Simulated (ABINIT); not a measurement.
# TiTeS: single point with PBEsol

Crystal: TiTeS.

```
CELL_PARAMETERS angstrom
3.52652 0.00000 0.00000
-1.76326 3.05406 0.00000
0.00000 0.00000 6.24263
ATOMIC_POSITIONS crystal
Te 0.00000 0.00000 0.73257
Ti 0.33333 0.66667 0.03429
S 0.66667 0.33333 0.23314
```

The cell comes from a database or a generator and needn't be the stable form of this composition.

The cell isn't the ideal one: cell relaxed.

| Item | Value |
| --- | --- |
| Program | ABINIT 10.8.3 (patched build) |
| Task | single point |
| Functional | PBEsol |
| Potentials or basis | PseudoDojo NC SR PBEsol v0.4.1 standard |
| Cutoff | 1143 eV |
| k mesh | 7 × 7 × 3 |
| Occupations | fermi-dirac, width 0.05 eV |
| Spin | no spin polarisation |

```yaml
Pressure: 0.0 GPa
Band_gap_on_the_k_mesh: none (metal or under the smearing width)
Valence_electrons_inside_the_program's_atomic_spheres: Te 11.97; Ti 9.49; S 3.92
```

Levels at points of the mesh, in eV from the Fermi level:
| k point | band 15 | band 16 | band 17 | band 18 | band 19 | band 20 |
| --- | --- | --- | --- | --- | --- | --- |
| (0.00, 0.00, 0.00) | -0.88 | 0.34 | 0.34 | 1.11 | 1.20 | 1.20 |


Caveat: this functional lacks dispersion, which binds the layers, so the pressure and a relaxed spacing across them are unreliable. The run has no spin-orbit coupling, so splittings on Te are missing.

The PBEsol single point behind this (3 atoms in its input) took 30 s of wall time on 4 MPI ranks of Intel Xeon 6975P-C (Granite Rapids). Command: `mpirun --bind-to none -np 4 abinit run.abi > log 2>&1`. The host was shared with other jobs, which can slow a run.
